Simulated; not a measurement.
# ReC6: a trial structure relaxed, part 2 of 2

The task: take a trial cell of ReC6 to zero force and stress.

DFT PBE, scalar-relativistic, plane waves, PAW. Earlier steps stand in the parts before.

### Step 4. Final relaxation

The end of the coarse run is made exact in the group found at a tolerance of 0.06 Å and reduced to its primitive cell.

File input.yaml:

```yaml
crystal:
  lattice:
    - [3.8515221331, 0.0, 0.0]
    - [0.0, 3.8515221331, 0.0]
    - [0.0, 0.0, 3.8515221331]
  atoms:
    - { symbol: Re, position: [0.0, 0.0, 0.0] }
    - { symbol: C, position: [0.8244765676, 0.5, 0.5] }
    - { symbol: C, position: [0.1755234324, 0.5, 0.5] }
    - { symbol: C, position: [0.5, 0.5, 0.8244765676] }
    - { symbol: C, position: [0.5, 0.5, 0.1755234324] }
    - { symbol: C, position: [0.5, 0.1755234324, 0.5] }
    - { symbol: C, position: [0.5, 0.8244765676, 0.5] }
basis:
  ecutwfc: 420
kpoints:
  mp_grid: { grid: [10, 10, 10] }
hamiltonian:
  xc: pbe
scf:
  occupations: { method: gaussian, width: 0.1 }
output:
  forces: true
  stress: true
  eigenvalues: true
relax:
  adjacent_minimum: "off"
  f_tol: 0.01
  max_steps: 80
  cell: { stress_tol: 0.05 }
```

Started as:

```sh
dft run input.yaml --threads 1 --pin off --max-ram 2048MiB --backend cpu --events-out ev --progress --plain --runs-dir out
```

Log:

```text
Warning: RAYON_NUM_THREADS=1 ignored (pool sized by the plan → 1); use --threads N
Engine: dft, aarch64-unknown-linux-gnu
Pseudopotentials: kind: paw
Pseudopotential: Re, paw, valence charge 15, recommended cutoff 420 eV (normal), Re.paw
Pseudopotential: C, paw, valence charge 4, recommended cutoff 420 eV (normal), C.paw
Functional definition: PBE
  parameter kappa = 0.804
  parameter beta = 0.06672455060314922
  exchange = pbe_x(kappa = kappa, mu = beta*pi^2/3)
  correlation = pbe_c(beta = beta)
Crystal: 7 atoms, lattice volume = 57.134 Å³
Basis set: ecut = 420 eV, 1141 PW (Γ), exchange–correlation on 54×54×54 points (8 copies of the dense FFT grid, shifted against one another)
Bands: 27, of which v1, the nominal top of the filled ones, is band 20 counted from 1 (19 counted from 0)
Symmetry: 48 space group operations
Space group: Pm-3m (ITA 221), of the structure as read, at distance tolerance 3.9e-5 Å
k-points: 56 of 1000
Non-local potential: Re, projectors of the file, l = 0: 3, l = 1: 2, l = 2: 2, l = 3: 1
Non-local potential: C, projectors of the file, l = 0: 2, l = 1: 2, l = 2: 1
PAW form: soft (Blöchl's): semilocal exchange-correlation on the pseudo side does not see the compensation charge
PAW one-centre angular grid: Re, 590 points (default); XC on 64 Gauss nodes
PAW one-centre angular grid: C, 110 points (default); XC on 64 Gauss nodes
Initial density: superposition of atomic densities (neutral atoms: chi_scale 0, normalization atom), corrected by the library's trained network
Initial wavefunctions: pseudopotential atomic-orbital guess
Functional: x = pbe(κ = 0.804, μ = 0.2195149727645171), c = pbe(β = 0.06672455060314922)
SCF iter   1: F=—  HF=-12350.836031 eV  |F-HF|=—  |Δ(HF+E_count)|=         —  Δρ=4.48e-2  dr2=2.81e0  ethr=1.77e-3  ⟨swp⟩=5.3  Hψ=6236  notcnv=0
preconditioner: auto → Kerker (q_TF=auto, 2.560 Å⁻¹)  [metal: Δε(μ)=0.017 eV  Ē_g=10.645 eV  σ=0.100 eV  W_gap=0.09  n_scr=18 (ndim 8)  ℏωp=27.4 eV  f_vac=0.000  D(μ)=3.41/eV (n_scr^D=32)]
SCF iter   2: F=—  HF=-12350.644278 eV  |F-HF|=—  |Δ(HF+E_count)|=   1.92e-1  Δρ=2.42e-2  dr2=8.84e-1  ethr=1.77e-3  ⟨swp⟩=1.8  Hψ=2043  notcnv=0  defer=1
SCF iter   3: F=—  HF=-12350.553547 eV  |F-HF|=—  |Δ(HF+E_count)|=   9.07e-2  Δρ=3.29e-3  dr2=1.05e-2  ethr=1.77e-3  ⟨swp⟩=1.9  Hψ=1648  notcnv=0  defer=1
SCF iter   4: F=—  HF=-12350.552768 eV  |F-HF|=—  |Δ(HF+E_count)|=   7.79e-4  Δρ=4.84e-4  dr2=1.38e-4  ethr=2.70e-5  ⟨swp⟩=2.4  Hψ=2635  notcnv=0  defer=81
SCF iter   5: F=—  HF=-12350.552761 eV  |F-HF|=—  |Δ(HF+E_count)|=   6.32e-6  Δρ=8.04e-5  dr2=1.74e-6  ethr=3.53e-7  ⟨swp⟩=2.4  Hψ=1983  notcnv=0  defer=81
SCF iter   6: F=—  HF=-12350.552703 eV  |F-HF|=—  |Δ(HF+E_count)|=   5.84e-5  Δρ=1.24e-5  dr2=9.67e-8  ethr=2.56e-10  ⟨swp⟩=9.4  Hψ=7190  notcnv=0
SCF iter   7: F=-12350.552703 eV  HF=-12350.552703 eV  |F-HF|=3.20e-10  |Δ(HF+E_count)|=  9.79e-10  Δρ=2.16e-6  dr2=2.99e-9  ethr=2.48e-10  ⟨swp⟩=2.6  Hψ=4414  notcnv=0
SCF 1 converged in 7 iterations: F = -12350.552703 eV  dr2 = 2.99e-9
relax step   1: F+E_penalty+E_count = -12350.55270296 eV  Δ(F+E_penalty+E_count) = +0.000e0 eV  max|allowed force component| = 3.180e-1 eV/Å  Δτ_max = 0.0000 Å  P = +0.296 GPa  Ω = 57.134 Å³  (7 SCF iters, dr2 threshold 1.00e-7 eV, accepted)
Crystal: 7 atoms, lattice volume = 57.179 Å³
Initial density: handed on by an earlier stage of this run
Initial wavefunctions: those handed on with the density
iter 1 solved again at ethr=5.66e-6 eV; its pass at ethr=3.10e-3 eV (dr2=2.21e-3 eV) is discarded
SCF iter   1: F=—  HF=-12350.555107 eV  |F-HF|=—  |Δ(HF+E_count)|=         —  Δρ=1.39e-3  dr2=2.19e-3  ethr=5.66e-6  ⟨swp⟩=1.5  Hψ=6932  notcnv=0
preconditioner: auto → Kerker (q_TF=auto, 2.560 Å⁻¹)  [metal: Δε(μ)=0.046 eV  Ē_g=10.669 eV  σ=0.100 eV  W_gap=0.25  n_scr=18 (ndim 8)  ℏωp=27.3 eV  f_vac=0.000  D(μ)=4.29/eV (n_scr^D=56)]
SCF iter   2: F=—  HF=-12350.554886 eV  |F-HF|=—  |Δ(HF+E_count)|=   2.21e-4  Δρ=7.78e-4  dr2=7.13e-4  ethr=5.62e-6  ⟨swp⟩=1.0  Hψ=1512  notcnv=0
SCF iter   3: F=—  HF=-12350.554780 eV  |F-HF|=—  |Δ(HF+E_count)|=   1.07e-4  Δρ=6.27e-5  dr2=3.60e-6  ethr=1.83e-6  ⟨swp⟩=1.0  Hψ=1512  notcnv=0
SCF iter   4: F=—  HF=-12350.554720 eV  |F-HF|=—  |Δ(HF+E_count)|=   5.93e-5  Δρ=1.66e-5  dr2=3.50e-7  ethr=9.23e-9  ⟨swp⟩=2.1  Hψ=2296  notcnv=0
iter 5 did not close the SCF: its close was put off for the readings that it lacked (scf_convergence_deferred on its scf_iter line)
SCF iter   5: F=-12350.554720 eV  HF=-12350.554720 eV  |F-HF|=2.15e-9  |Δ(HF+E_count)|=   6.17e-8  Δρ=3.77e-6  dr2=7.39e-9  ethr=8.98e-10  ⟨swp⟩=2.1  Hψ=2265  notcnv=0
SCF iter   6: F=-12350.554720 eV  HF=-12350.554720 eV  |F-HF|=3.20e-10  |Δ(HF+E_count)|=  3.80e-10  Δρ=9.63e-7  dr2=7.10e-10  ethr=1.89e-11  ⟨swp⟩=1.9  Hψ=4246  notcnv=0
SCF 2 converged in 6 iterations: F = -12350.554720 eV  dr2 = 7.10e-10
relax step   2: F+E_penalty+E_count = -12350.55472012 eV  Δ(F+E_penalty+E_count) = -2.017e-3 eV  max|allowed force component| = 1.856e-1 eV/Å  Δτ_max = 0.0014 Å  P = -0.214 GPa  Ω = 57.179 Å³  energy of the carried Pulay correction = -1.726e-4 eV  (6 SCF iters, dr2 threshold 7.00e-7 eV, accepted)
Crystal: 7 atoms, lattice volume = 57.049 Å³
iter 1 solved again at ethr=9.78e-6 eV; its pass at ethr=3.10e-3 eV (dr2=3.81e-3 eV) is discarded
SCF iter   1: F=—  HF=-12350.557357 eV  |F-HF|=—  |Δ(HF+E_count)|=         —  Δρ=1.81e-3  dr2=3.81e-3  ethr=9.78e-6  ⟨swp⟩=1.6  Hψ=6912  notcnv=0
preconditioner: auto → Kerker (q_TF=auto, 2.561 Å⁻¹)  [metal: Δε(μ)=0.045 eV  Ē_g=10.704 eV  σ=0.100 eV  W_gap=0.24  n_scr=18 (ndim 8)  ℏωp=27.4 eV  f_vac=0.000  D(μ)=4.31/eV (n_scr^D=56)]
SCF iter   2: F=—  HF=-12350.557003 eV  |F-HF|=—  |Δ(HF+E_count)|=   3.54e-4  Δρ=1.02e-3  dr2=1.25e-3  ethr=9.77e-6  ⟨swp⟩=1.0  Hψ=1512  notcnv=0
SCF iter   3: F=—  HF=-12350.556834 eV  |F-HF|=—  |Δ(HF+E_count)|=   1.69e-4  Δρ=8.67e-5  dr2=6.87e-6  ethr=3.20e-6  ⟨swp⟩=1.0  Hψ=1514  notcnv=0
SCF iter   4: F=—  HF=-12350.556778 eV  |F-HF|=—  |Δ(HF+E_count)|=   5.66e-5  Δρ=1.65e-5  dr2=3.93e-7  ethr=1.76e-8  ⟨swp⟩=2.0  Hψ=2191  notcnv=0
iter 5 did not close the SCF: its close was put off for the readings that it lacked (scf_convergence_deferred on its scf_iter line)
SCF iter   5: F=-12350.556778 eV  HF=-12350.556778 eV  |F-HF|=1.34e-9  |Δ(HF+E_count)|=   5.10e-8  Δρ=3.25e-6  dr2=4.19e-9  ethr=1.01e-9  ⟨swp⟩=2.1  Hψ=2310  notcnv=0
SCF iter   6: F=-12350.556778 eV  HF=-12350.556778 eV  |F-HF|=1.67e-10  |Δ(HF+E_count)|=  3.33e-10  Δρ=7.77e-7  dr2=3.98e-10  ethr=1.07e-11  ⟨swp⟩=1.1  Hψ=4347  notcnv=0
SCF 3 converged in 6 iterations: F = -12350.556778 eV  dr2 = 3.98e-10
relax step   3: F+E_penalty+E_count = -12350.55677785 eV  Δ(F+E_penalty+E_count) = -2.058e-3 eV  max|allowed force component| = 6.670e-3 eV/Å  Δτ_max = 0.0025 Å  P = -0.108 GPa  Ω = 57.049 Å³  energy of the carried Pulay correction = +3.307e-4 eV  (6 SCF iters, dr2 threshold 7.00e-7 eV, accepted)
Crystal: 7 atoms, lattice volume = 57.018 Å³
iter 1 solved again at ethr=1.54e-8 eV; its pass at ethr=3.10e-3 eV (dr2=6.01e-6 eV) is discarded
SCF iter   1: F=—  HF=-12350.556965 eV  |F-HF|=—  |Δ(HF+E_count)|=         —  Δρ=8.52e-5  dr2=5.86e-6  ethr=1.54e-8  ⟨swp⟩=2.4  Hψ=7957  notcnv=0
preconditioner: auto → Kerker (q_TF=auto, 2.561 Å⁻¹)  [metal: Δε(μ)=0.044 eV  Ē_g=10.714 eV  σ=0.100 eV  W_gap=0.24  n_scr=18 (ndim 8)  ℏωp=27.4 eV  f_vac=0.000  D(μ)=4.36/eV (n_scr^D=56)]
SCF iter   2: F=—  HF=-12350.556909 eV  |F-HF|=—  |Δ(HF+E_count)|=   5.54e-5  Δρ=5.05e-5  dr2=2.07e-6  ethr=1.50e-8  ⟨swp⟩=1.0  Hψ=1512  notcnv=0
iter 3 did not close the SCF: its close was put off for the readings that it lacked (scf_convergence_deferred on its scf_iter line)
SCF iter   3: F=-12350.556909 eV  HF=-12350.556909 eV  |F-HF|=1.81e-9  |Δ(HF+E_count)|=   3.25e-7  Δρ=5.28e-6  dr2=9.94e-9  ethr=5.32e-9  ⟨swp⟩=2.6  Hψ=2039  notcnv=0
iter 4 did not close the SCF: its close was put off for the readings that it lacked (scf_convergence_deferred on its scf_iter line)
SCF iter   4: F=-12350.556909 eV  HF=-12350.556909 eV  |F-HF|=7.19e-10  |Δ(HF+E_count)|=   6.48e-9  Δρ=1.01e-6  dr2=1.03e-9  ethr=2.55e-11  ⟨swp⟩=2.5  Hψ=2619  notcnv=0
iter 5 did not close the SCF: its close was put off for the readings that it lacked (scf_convergence_deferred on its scf_iter line)
SCF iter   5: F=-12350.556909 eV  HF=-12350.556909 eV  |F-HF|=5.46e-12  |Δ(HF+E_count)|=  4.00e-11  Δρ=2.07e-7  dr2=1.76e-11  ethr=2.63e-12  ⟨swp⟩=1.3  Hψ=1573  notcnv=0
SCF iter   6: F=-12350.556909 eV  HF=-12350.556909 eV  |F-HF|=1.82e-12  |Δ(HF+E_count)|=  1.82e-12  Δρ=4.01e-8  dr2=6.33e-13  ethr=1.00e-12  ⟨swp⟩=1.1  Hψ=3265  notcnv=0
SCF 4 converged in 6 iterations: F = -12350.556909 eV  dr2 = 6.33e-13
relax step   4: F+E_penalty+E_count = -12350.55690891 eV  Δ(F+E_penalty+E_count) = -1.311e-4 eV  max|allowed force component| = 1.007e-4 eV/Å  Δτ_max = 0.0002 Å  P = +0.004 GPa  Ω = 57.018 Å³  energy of the carried Pulay correction = +4.488e-4 eV  (6 SCF iters, dr2 threshold 2.89e-8 eV, accepted)
Initial wavefunctions: pseudopotential atomic-orbital guess (no wavefunctions were taken with the density)
iter 1 solved again at ethr=6.73e-7 eV; its pass at ethr=3.10e-3 eV (dr2=2.62e-4 eV) is discarded
SCF iter   1: F=—  HF=-12350.556489 eV  |F-HF|=—  |Δ(HF+E_count)|=         —  Δρ=1.43e-5  dr2=2.68e-8  ethr=6.73e-7  ⟨swp⟩=3.2  Hψ=9834  notcnv=0
eigensolver tolerance schedule: the retry pair's looser diagonalisation over-reported the residual by 9795.02 of it (diagonalisation noise at an unbounded share of the residual, at the tolerance the schedule requests for it); recorded, not acted on — ethr = c·dr2/N_el stays at c = 1.0e-1
SCF iter   2: F=—  HF=-12350.556432 eV  |F-HF|=—  |Δ(HF+E_count)|=   5.72e-5  Δρ=7.88e-6  dr2=6.89e-9  ethr=6.87e-11  ⟨swp⟩=2.9  Hψ=3233  notcnv=0
SCF iter   3: F=—  HF=-12350.556432 eV  |F-HF|=—  |Δ(HF+E_count)|=   7.74e-9  Δρ=1.23e-6  dr2=1.63e-10  ethr=1.77e-11  ⟨swp⟩=2.1  Hψ=2434  notcnv=0
iter 4 did not close the SCF: its close was put off for the readings that it lacked (scf_convergence_deferred on its scf_iter line)
SCF iter   4: F=-12350.556432 eV  HF=-12350.556432 eV  |F-HF|=3.64e-12  |Δ(HF+E_count)|=  9.09e-11  Δρ=5.69e-7  dr2=3.71e-11  ethr=1.00e-12  ⟨swp⟩=1.0  Hψ=1512  notcnv=0
iter 5 did not close the SCF: its close was put off for the readings that it lacked (scf_convergence_deferred on its scf_iter line)
SCF iter   5: F=-12350.556432 eV  HF=-12350.556432 eV  |F-HF|=7.28e-12  |Δ(HF+E_count)|=  7.28e-12  Δρ=5.43e-8  dr2=6.70e-13  ethr=1.00e-12  ⟨swp⟩=1.0  Hψ=1512  notcnv=0
iter 6 did not close the SCF: its close was put off for the readings that it lacked (scf_convergence_deferred on its scf_iter line)
SCF iter   6: F=-12350.556432 eV  HF=-12350.556432 eV  |F-HF|=1.09e-11  |Δ(HF+E_count)|=  7.28e-12  Δρ=1.20e-8  dr2=3.11e-14  ethr=1.00e-12  ⟨swp⟩=1.0  Hψ=1512  notcnv=0
iter 7 did not close the SCF: its close was put off for the readings that it lacked (scf_convergence_deferred on its scf_iter line)
SCF iter   7: F=-12350.556432 eV  HF=-12350.556432 eV  |F-HF|=1.82e-12  |Δ(HF+E_count)|=  3.64e-12  Δρ=3.84e-9  dr2=3.19e-15  ethr=1.00e-12  ⟨swp⟩=1.0  Hψ=1512  notcnv=0
SCF iter   8: F=-12350.556432 eV  HF=-12350.556432 eV  |F-HF|=3.64e-12  |Δ(HF+E_count)|=  3.64e-12  Δρ=1.94e-9  dr2=5.99e-16  ethr=1.00e-12  ⟨swp⟩=2.0  Hψ=3706  notcnv=0
SCF 5 converged in 8 iterations: F = -12350.556432 eV  dr2 = 5.99e-16
relax step   5: F+E_penalty+E_count = -12350.55643232 eV  Δ(F+E_penalty+E_count) = +4.766e-4 eV  max|allowed force component| = 5.320e-5 eV/Å  Δτ_max = 0.0000 Å  P = -0.005 GPa  Ω = 57.018 Å³  stress off target by 4.51e-3 GPa  SCF on the basis re-selected at this cell (its energy is not comparable with the rows above)  (8 SCF iters)
basis re-selected at this cell: Δ(F+E_penalty+E_count) = +4.766e-4 eV, ΔP = -0.009 GPa vs the last step (what re-selecting the basis moved, of the pressure what is left beyond the Pulay correction that the steps carried, after the strain that the cell walked since its last selection, with what the two solves' SCF thresholds leave and, on support functions, any second-order correction that the steps lacked; it is no measure of the basis error at this ecutwfc). This SCF's stress stands 4.51e-3 GPa from its target on what of the cell is left free (relax.cell.stress_tol is 5.00e-2 GPa) and its largest allowed force component is 5.32e-5 eV/Å (relax.f_tol is 1.00e-2 eV/Å): within both
SCF converged after 8 iterations
Free energy (F): -12350.556432 eV
Harris-Foulkes:  -12350.556432 eV  (|F-HF|=3.64e-12)
Internal energy: -12350.534631 eV  (E = F + TS)
E sigma→0 (E₀):  -12350.545532 eV
Entropy (-TS):   -0.021801 eV (-3.114 meV/atom)
Fermi energy:    15.189145 eV
--- Per-component energies (eV) ---
  E_band       = -83.311101
  E_kinetic    = 1073.688823
  E_local      = -1468.161956  (includes V_loc(G=0)·N_el)
  E_nonlocal   = 216.255712
  E_hartree    = 464.342928
  E_xc         = -684.516223
  E_vxc        = -651.992688  (∫ρ·V_xc dr)
  E_paw        = -9253.866143  (= ΣΔE_a)
  E_vpaw       = -181.786813  (= ΣTr[D̂ρ^β])
  E_aug_tail   = -0.000036  (compensation charges beyond the density's cutoff)
  E_ewald      = -2698.277736
  E_smearing   = -0.021801  (= −TS)
  E_closure    = -0.000000  (closes the sum)
  Σ components = -12350.556432   (vs F -12350.556432, Δ=0.00e0)
--- Forces (eV/Å), atoms counted from 1 ---
  atom   1  Re    -0.00000000    -0.00000000     0.00000000
  atom   2  C     -0.00005320    -0.00000000    -0.00000000
  atom   3  C      0.00005320     0.00000000     0.00000000
  atom   4  C     -0.00000000     0.00000000    -0.00005320
  atom   5  C      0.00000000    -0.00000000     0.00005320
  atom   6  C      0.00000000     0.00005320     0.00000000
  atom   7  C     -0.00000000    -0.00005320    -0.00000000
  max |Σ_I F_I| component: 6.94e-17 eV/Å
--- Stress (GPa, compression-positive) ---
       -0.004505       0.000000       0.000000
        0.000000      -0.004505       0.000000
        0.000000      -0.000000      -0.004505
  P = ⅓ Tr σ = -0.0045 GPa (-0.045 kbar)
--- Band table (eV; the first three rows and the last of 56) ---
  k-point 0: bands = ["-64.4519", "-26.4199", "-26.4199", "-26.4199", "-7.2594", "0.2124", "0.2124", "1.5069", "1.9998", "1.9998", "1.9998", "10.4347", "10.4347", "10.4347", "11.7265", "11.7265", "11.7265", "13.5152", "13.5152", "14.5929", "15.4065", "15.4065", "15.4065", "15.7531", "15.7531", "15.7531", "20.4754"]
  k-point 1: bands = ["-64.4519", "-26.4216", "-26.4197", "-26.4197", "-7.2103", "-0.2194", "0.2268", "1.2369", "2.0375", "2.0375", "2.7764", "9.8094", "9.8094", "10.4753", "11.3361", "12.3272", "12.3272", "13.5889", "13.9655", "14.2304", "14.8537", "14.8537", "15.3110", "16.2677", "16.5728", "16.5728", "20.1572"]
  k-point 2: bands = ["-64.4518", "-26.4262", "-26.4192", "-26.4192", "-7.0726", "-1.0603", "0.2652", "1.1892", "2.1411", "2.1411", "3.8598", "8.9057", "8.9057", "10.5875", "10.6750", "12.8830", "12.8830", "13.5236", "14.0819", "14.7842", "14.7842", "14.7874", "15.0592", "17.1293", "17.6900", "17.6900", "19.3217"]
  k-point 55: bands = ["-64.4512", "-26.4336", "-26.4336", "-26.4336", "-5.4077", "-2.0193", "-2.0193", "-2.0193", "5.1919", "5.1919", "5.1919", "7.1463", "7.1463", "7.1463", "14.7447", "15.0706", "15.0706", "15.0706", "15.3857", "15.3857", "15.9100", "15.9100", "15.9100", "16.4102", "16.4102", "19.0887", "19.0887"]
--- Relaxed structure (4 steps of the walk, 4 accepted, 1 SCFs on fresh bases) ---
  F+E_penalty+E_count = -12350.55643232 eV   max|allowed force component| = 5.320e-5 eV/Å   (the final SCF, on the basis selected at the relaxed cell)
  cell:  # Å, volume = 57.0185 Å³
    - [3.848917146229548, 3.009265538105056e-34, 4.012354050806741e-36]
    - [2.367288889975977e-34, 3.848917146229548, -2.0061770254033706e-36]
    - [4.012354050806741e-36, -2.0061770254033706e-36, 3.848917146229548]
  atoms:
    - { symbol: Re, position: [-8.746596590957834e-20, 6.333742358969463e-20, 3.2171389759844844e-20] }
    - { symbol: C, position: [0.8234204642237769, 0.5000000000000001, 0.5000000000000001] }
    - { symbol: C, position: [0.17657953577622323, 0.5000000000000001, 0.5000000000000001] }
    - { symbol: C, position: [0.5000000000000001, 0.5000000000000001, 0.8234204642237769] }
    - { symbol: C, position: [0.5000000000000001, 0.5000000000000001, 0.17657953577622323] }
    - { symbol: C, position: [0.5000000000000001, 0.17657953577622323, 0.5000000000000001] }
    - { symbol: C, position: [0.5000000000000001, 0.8234204642237769, 0.5000000000000001] }
```

Run time: 27 s. Hardware: 1 thread of Arm Neoverse V1, shared host; peak memory 0.36 GiB.

The steps of the relaxation:

| step | energy from step 1 (eV/cell) | largest force component (eV/Å) | pressure (GPa) | volume (Å³) |
| --- | --- | --- | --- | --- |
| 1 | 0.0000 | 0.3180 | 0.30 | 57.13 |
| 2 | -0.0020 | 0.1856 | -0.21 | 57.18 |
| 3 | -0.0041 | 0.0067 | -0.11 | 57.05 |
| 4 | -0.0042 | 0.0001 | 0.00 | 57.02 |
| 5 | -0.0037 | 0.0001 | 0.00 | 57.02 |

Step 1 is the start. Step 5 repeats the geometry before it on a plane-wave basis chosen anew for that cell, so its energy need not be comparable with the rows above.

|  | before | after | change |
| --- | --- | --- | --- |
| a (Å) | 3.852 | 3.849 | -0.1 % |
| b (Å) | 3.852 | 3.849 | -0.1 % |
| c (Å) | 3.852 | 3.849 | -0.1 % |
| volume (Å³/atom) | 8.16 | 8.15 | -0.2 % |
| shortest distance (Å) | 1.352 | 1.359 | +0.5 % |
| space group (0.01 Å) | Pm-3m | Pm-3m | same |

The run keeps the 48 symmetry operations of the start, so it could not have lowered the symmetry.

### Step 5. Outcome

What follows sums up all 2 parts. Changes of volume or cell count from the first structure of part 1.

```
                              quantity                                                                      value
symmetry at the end (tolerance 0.05 Å)                                                space group Pm-3m (No. 221)
                     conventional cell  a = 3.849 Å, b = 3.849 Å, c = 3.849 Å, α = 90.00°, β = 90.00°, γ = 90.00°
                                volume                                                               8.15 Å³/atom
              energy over the elements                                                              +3.31 eV/atom
                       gap on the mesh                                                               none (metal)
```

The space group Pm-3m (No. 221) is kept, and the volume per atom shrinks by 37.7 % from the first guess. With a positive formation energy it can't be a ground state. No finished test with a distortion of lower symmetry is shown, so the end may be a saddle point. The runs treat Re without spin-orbit coupling.
